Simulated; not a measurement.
Debugging relaxations under a series of pressures of TlS, space group R-3m (unnamed code through its Python package).

`tls.xyz`
```text
4
Lattice="2.00133425 1.15547087 7.30351667 -2.00133425 1.15547087 7.30351667 0.0 -2.31094174 7.30351667" Properties=species:S:1:pos:R:3 pbc="T T T"
Tl    0.00000000    0.00000000    0.00000000
Tl    0.00000000   -0.00000000   10.95527501
S    -0.00000000   -0.00000000   16.10652113
S    -0.00000000   -0.00000000    5.80402889
```

The script, `tls_compress.py`:
```python
# -*- coding: utf-8 -*-
"""Cell of TlS under pressure."""

import dft as az
import numpy as np
import pandas as pd

FUNCTIONAL = "PBEsol"
ECUT = 420
OCCUPATIONS = "fixed"
SCF_TOL = 1e-10

def edges_and_angles(cell):
    cell = np.asarray(cell)
    a, b, c = np.linalg.norm(cell, axis=1)
    cosines = cell[1] @ cell[2] / (b * c), cell[0] @ cell[2] / (a * c), cell[0] @ cell[1] / (a * b)
    return (a, b, c, *np.degrees(np.arccos(cosines)))


def main():
    cell = az.Crystal.from_extxyz("tls.xyz")

    calculation = (
        cell.calculation()
        .functional(FUNCTIONAL)
        .basis(ECUT)
        .kpoints(6)
        .occupations(OCCUPATIONS)
        .scf(tolerance=SCF_TOL)
    )

    # H = F + PV, with 1 GPa A^3 = 1/160.21766 eV
    rows = []
    for pressure in [-2, 0, 2, 5, 10]:
        result = calculation.relax(cell=True, pressure=pressure, force_tolerance=0.02, max_steps=100).run(threads=1, pin="off")
        cell = result.lattice.cell_ang
        n_atoms = len(result.lattice.sites)
        volume = abs(np.linalg.det(cell)) / n_atoms
        enthalpy = result.report["free_energy_ev"] / n_atoms + pressure * volume / 160.21766
        rows.append((pressure, volume, enthalpy, *edges_and_angles(cell)))
        print(f"{pressure} GPa done: {volume:.4f} A^3/atom")

    table = pd.DataFrame(rows, columns=["P_GPa", "V_A3_atom", "H_eV_atom", "a", "b", "c", "alpha", "beta", "gamma"])
    print(table.round(4).to_string(index=False))
    p, v = np.array([row[0] for row in rows], float), np.array([row[1] for row in rows])
    print("mean bulk modulus between rows (GPa):", np.round(-np.diff(p) / np.diff(np.log(v)), 1))


if __name__ == "__main__":
    main()
```

Output of `python tls_compress.py`:
```text
RunWarning: iter 1: σ=0 fill of 19 bands saw a band overlap (occupied 7.6611 eV > unoccupied 7.3065 eV) — on an unconverged iterate often a transient of an unconverged empty band; one that stands at the close is told there (band_overlap_at_count); if the run fails to converge, the spectrum is likely genuinely metallic at σ=0 — use a smearing of finite width or the tetrahedron method (which not every kind of run takes: see the entry of scf.occupations.method in the input reference), with at least one empty band (raise scf.n_extra_bands, or leave it out; where the count is already the smallest k-point's plane-wave count, raise basis.ecutwfc first)
RunWarning: the bands overlap at the fill by count (19 filled at each k-point of a channel): the highest filled level, 7.534696 eV at k-index 31, stands 0.3473 eV over the lowest empty one, 7.187389 eV at k-index 3, so that a fill of the lowest levels lies lower and no gap is reported. A metal, or a carrier in a host's bands, wants a smearing of finite width or the tetrahedron method (`scf.occupations.method`). A defect's level that its images broaden is meant whole, and this fill is then the right one; a shifted mesh or single k-points narrow the overlap
-2 GPa done: 25.4459 A^3/atom
0 GPa done: 24.3055 A^3/atom
2 GPa done: 23.4026 A^3/atom
5 GPa done: 22.3534 A^3/atom
Traceback (most recent call last):
  File "tls_compress.py", line 50, in <module>
    main()
    ~~~~^^
  File "tls_compress.py", line 35, in main
    result = calculation.relax(cell=True, pressure=pressure, force_tolerance=0.02, max_steps=100).run(threads=1, pin="off")
  ...
dft.NonConvergedError: did not converge after 100 iterations: dr2 = 3.27e-5 (threshold 1.00e-10), under the density mixer `msr1`, which `scf.mixing.algorithm: auto` chose by the deck's other keys (type `scf.mixing.algorithm: msr1` to keep it); at k-index 31, counted from 0 in this SCF's own list of k-points, the highest band that the last eigensolve's fill by count filled, 10.887376 eV, and the lowest that it left empty, 10.888116 eV, lay 7.403e-4 eV apart, the closest at any k-point: where those lie closer than the levels still move from one iteration to the next, and no symmetry of the run holds them equal, such a fill need not settle, and opposed starting moments at zero total moment, or else a narrow smearing, may settle it (`scf.occupations.method`, Limitations, in the input reference); raise `scf.max_iter`, which need not help a stalled SCF, or adjust the mixing (`scf.mixing`) or, under a smearing, its width (`scf.occupations.width`, in either direction: another width is another result); this SCF holds its density and magnetisation to the symmetry operations that it keeps, and cannot end on a state that breaks one of them: if the state sought breaks one, re-run with [...]
The last result that the run could keep is in <dir> where next_state_free_energy_ev on a file's second line is a number, the run has left its state, where lower_state_in_no_save there is true it has gone on to a lower one that no save has, where lower_state_not_kept there is true it has shown a lower one that it does not keep, where withdrawn there is true it has taken that telling back, where relaxation_convergence_pending there is true the relaxation had not been seen to end on it, where checkpoint_pending there is true a resume need not go on from it, and where ended_on there is non_converged, with further_exchange_loops ahead (goes_on_to, as later_telling there has it, where it stands), the run gives no result, that one neither; one whose goes_on_to is unconverged_end is of a structure not shown to be relaxed.
```
(Warnings from the package without file and line, shortened, repeats left out; library frames cut from the traceback.)

What is wrong, and how is it mended?

The fault: fixed occupations, though the bands overlap at this level of theory. The correction:

```diff
--- before
+++ after
@@ -9,3 +9,4 @@
 ECUT = 420
-OCCUPATIONS = "fixed"
+OCCUPATIONS = "fermi_dirac"
+SIGMA = 0.1
 SCF_TOL = 1e-10
@@ -27,3 +28,3 @@
         .kpoints(6)
-        .occupations(OCCUPATIONS)
+        .occupations(OCCUPATIONS, width=SIGMA)
         .scf(tolerance=SCF_TOL)
```

With that change:

```console
$ python tls_compress.py
-2 GPa done: 25.2917 A^3/atom
0 GPa done: 24.1369 A^3/atom
2 GPa done: 23.1902 A^3/atom
5 GPa done: 21.9115 A^3/atom
10 GPa done: 20.7508 A^3/atom
 P_GPa  V_A3_atom  H_eV_atom      a      b      c   alpha    beta   gamma
    -2    25.2917 -6090.8223 7.5568 7.5568 7.5568 30.9369 30.9369 30.9369
     0    24.1369 -6090.5142 7.3861 7.3861 7.3861 31.3046 31.3046 31.3046
     2    23.1902 -6090.2190 7.2133 7.2133 7.2133 31.8356 31.8356 31.8356
     5    21.9115 -6089.7984 6.8570 6.8570 6.8570 33.5362 33.5362 33.5362
    10    20.7508 -6089.1337 6.7403 6.7403 6.7403 33.4821 33.4821 33.4821
mean bulk modulus between rows (GPa): [42.8 50.  52.9 91.9]
```

Total energies depend on the potentials; only differences at equal settings carry meaning. At a fixed pressure a relaxation lowers the enthalpy F + PV, while F alone can rise. For a metal this k-point mesh is coarse: on a finer one energies can move by several to tens of meV an atom and pressures by half a GPa or more, differences at one mesh by less. Edges and angles are those of the cell as typed, here a primitive one, not of the conventional cell. Spin-orbit coupling, which matters for elements this heavy, is left out. This cell is a computed structure, which may not be the phase found in nature. Wall time of the script: 2 min on 1 thread of Arm Neoverse V2, with other jobs on the host, peak memory 0.51 GiB.
